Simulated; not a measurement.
# BGeH₇Si: a spread of methods and bases, part 2 of 2

Gaussian basis; the settings change from run to run. The steps go on from the part before.

## Step 9: B97/def2-TZVPD

This run has coordinates scaled by 1.05, high accuracy.

Input file in.yaml:

```yaml
crystal:
  periodic: [false, false, false]
  atoms:
    - {symbol: B, position_ang: [-1.679859, 0.480231, -0.954192]}
    - {symbol: Si, position_ang: [0.328630, 0.887521, -0.575552]}
    - {symbol: Ge, position_ang: [0.927985, -0.949364, 1.042193]}
    - {symbol: H, position_ang: [-2.013670, -0.325266, -1.857213]}
    - {symbol: H, position_ang: [-2.581000, 0.938081, -0.209836]}
    - {symbol: H, position_ang: [0.614847, 2.243755, 0.146527]}
    - {symbol: H, position_ang: [1.285615, 0.746038, -1.803089]}
    - {symbol: H, position_ang: [0.695004, -2.401040, 0.374810]}
    - {symbol: H, position_ang: [0.027122, -0.852673, 2.378624]}
    - {symbol: H, position_ang: [2.482686, -0.821148, 1.460982]}
basis:
  gaussian: {orbitals: def2-TZVPD}
hamiltonian: {xc: {name: B97}}
accuracy: high
output: {forces: true}
```

Run with:

```bash
$ dft run in.yaml --threads 2 --pin off --events-out ev --progress --plain --max-ram 4352MiB
```

The log of the run:

```text
Functional definition: B97
  name "B97"
  cite "Becke, J. Chem. Phys. 107, 8554 (1997) doi:10.1063/1.475007"
  parameter cx = 0.1943
  parameter cx0 = 0.8094
  parameter cx1 = 0.5073
  parameter cx2 = 0.7481
  parameter css0 = 0.1737
  parameter css1 = 2.3487
  parameter css2 = -2.4868
  parameter cos0 = 0.9454
  parameter cos1 = 0.7471
  parameter cos2 = -4.5961
  exchange = spin_sum(e_x_unif_s*poly(b97_u_x, cx0, cx1, cx2)) + cx*exact_x
  correlation = spin_sum(e_c_pw_same_spin*poly(b97_u_same, css0, css1, css2))
      + integral(e_c_pw_opposite_spin*poly(b97_u_opposite, cos0, cos1, cos2))
3365 factors; integrals over basis functions are off by at most 4.7e-9 eV
mean field evaluation 1: about -65180.0539 eV, gradient 2.3e1 eV
mean field evaluation 2: about -65180.2952 eV, gradient 2.3e1 eV
mean field evaluation 4: about -65181.2611 eV, gradient 9.0e-1 eV
mean field evaluation 8: about -65181.2970 eV, gradient 7.2e-2 eV
mean field evaluation 16: about -65181.2970 eV, gradient 8.0e-6 eV
mean field -65181.29700156 eV, -2395.3684833376 hartree, gradient 4.1e-8 eV, S^2 0.000000; 0 other end points of the search recorded, 0 dependent functions left out
the calculation of the forces begins
reference -65181.29700499 eV, -2395.3684834634 hartree; 29, 29 occupied and 168, 168 virtual orbitals, 3365 factors
Total energy: -65181.29700499 eV, -2395.3684834634 hartree
Atom 0 at    -1.679859     0.480231    -0.954192 Å, force    -0.243310    -0.118757     0.006980 eV/Å
Atom 1 at     0.328630     0.887521    -0.575552 Å, force     0.063552     0.040729    -0.009688 eV/Å
Atom 2 at     0.927985    -0.949364     1.042193 Å, force     0.112393    -0.170056     0.169810 eV/Å
Atom 3 at    -2.013670    -0.325266    -1.857213 Å, force     0.351719     0.808565     0.890265 eV/Å
Atom 4 at    -2.581000     0.938081    -0.209836 Å, force     0.912948    -0.439798    -0.737711 eV/Å
Atom 5 at     0.614847     2.243755     0.146527 Å, force    -0.221437    -0.987683    -0.551323 eV/Å
Atom 6 at     1.285615     0.746038    -1.803089 Å, force    -0.718507     0.121899     0.892983 eV/Å
Atom 7 at     0.695004    -2.401040     0.374810 Å, force     0.152525     0.922743     0.439265 eV/Å
Atom 8 at     0.027122    -0.852673     2.378624 Å, force     0.582279    -0.074221    -0.850206 eV/Å
Atom 9 at     2.482686    -0.821148     1.460982 Å, force    -0.992160    -0.103420    -0.250375 eV/Å
Dipole moment:    -0.031912     0.049618    -0.049072 e Å
```

Run time: 52 s. Hardware: 2 threads of Arm Neoverse V1, shared host; peak memory 1.3 GiB.

Largest force 1.253 eV/Å, dipole 0.37 D.

## Step 10: r2SCAN/6-31G

Options: coordinates scaled by 1.12, a grid of angular degree 47, D4 dispersion.

Input file in.yaml:

```yaml
crystal:
  periodic: [false, false, false]
  atoms:
    - {symbol: B, position_ang: [-1.791850, 0.512247, -1.017805]}
    - {symbol: Si, position_ang: [0.350539, 0.946689, -0.613922]}
    - {symbol: Ge, position_ang: [0.989851, -1.012655, 1.111673]}
    - {symbol: H, position_ang: [-2.147914, -0.346951, -1.981027]}
    - {symbol: H, position_ang: [-2.753066, 1.000620, -0.223825]}
    - {symbol: H, position_ang: [0.655836, 2.393338, 0.156296]}
    - {symbol: H, position_ang: [1.371323, 0.795774, -1.923295]}
    - {symbol: H, position_ang: [0.741338, -2.561109, 0.399797]}
    - {symbol: H, position_ang: [0.028930, -0.909518, 2.537199]}
    - {symbol: H, position_ang: [2.648198, -0.875892, 1.558381]}
basis:
  gaussian: {orbitals: 6-31G, final_grid: {core_spheres: 20, valence_spheres: 16, degree: 47}}
hamiltonian: {xc: {name: r2SCAN}, dispersion: d4}
```

The command is unchanged.

The log of the run:

```text
Functional definition: r2SCAN
  name "r2SCAN"
  cite "Furness, Kaplan, Ning, Perdew & Sun, J. Phys. Chem. Lett. 11, 8208 (2020) doi:10.1021/acs.jpclett.0c02405"
  cite "Furness, Kaplan, Ning, Perdew & Sun, J. Phys. Chem. Lett. 11, 9248 (2020) doi:10.1021/acs.jpclett.0c03077"
  parent r2scan
  parameter k0 = 0.174
  parameter k1 = 0.065
  parameter a1 = 4.9479
  exchange = r2scan_x(k0 = k0, k1 = k1, a1 = a1)
  correlation = r2scan_c
740 factors; integrals over basis functions are off by at most 2.8e-4 eV
mean field evaluation 1: about -65169.8947 eV, gradient 1.1e1 eV
mean field evaluation 2: about -65170.0601 eV, gradient 8.7e0 eV
mean field evaluation 4: about -65170.1698 eV, gradient 5.3e-1 eV
mean field evaluation 8: about -65170.1609 eV, gradient 1.4e-2 eV
mean field -65170.16091071 eV, -2394.9592395468 hartree, gradient 6.2e-5 eV, S^2 0.000000; 0 other end points of the search recorded, 0 dependent functions left out
reference -65170.16092310 eV, -2394.9592400023 hartree; 29, 29 occupied and 36, 36 virtual orbitals, 740 factors
Total energy: -65170.21174902 eV, -2394.9611078203 hartree
```

Wall time 2.5 s (2 threads of Arm Neoverse V1, shared host).

## Step 11: The runs in one table

```csv
level,charge,multiplicity,geometry,functions,energy (eV),time
RPA/x2c-TZVPPall,0,1,relaxed,219,-65739.343,5 s
SVWN5/def2-SVPD,0,3,scaled,138,-65044.296,3.4 s
revPBE0/ANO-RCC-VTZP,0,1,shaken,205,-65786.450,5.5 s
B2GP-PLYP/def2-TZVPD,0,1,relaxed,197,-65165.958,12 s
B3LYP5/ANO-RCC-VTZP,0,1,relaxed,205,-65792.445,20 s
rPW86-PBE/aug-cc-pVTZ,0,1,"relaxed, point charge",316,-65219.587,22 s
SPW92/x2c-TZVPPall,-1,2,relaxed,219,-65665.306,6 s
B97/def2-TZVPD,0,1,scaled,197,-65181.297,52 s
r2SCAN/6-31G,0,1,scaled,65,-65170.212,2.5 s
```

## Step 12: Results

What follows sums up all 2 parts.

| quantity | value |
| --- | --- |
| runs | 9 |
| quickest | r2SCAN/6-31G, 2.5 s |
| slowest | B97/def2-TZVPD, 52 s |
| spread of total energies, same state and geometry | 626.5 eV |

What this shows: Run time spans a factor of 21, from r2SCAN/6-31G to B97/def2-TZVPD. The jobs differ in tasks and options as well as level. The totals spread over 626 eV; they can't be compared across methods or bases. At the PBE0-D4/def2-TZVP geometry and in the same state, runs without warnings or point charges leave forces up to 0.20 eV/Å (B3LYP5/ANO-RCC-VTZP), against 1.3 eV/Å where the atoms were moved.
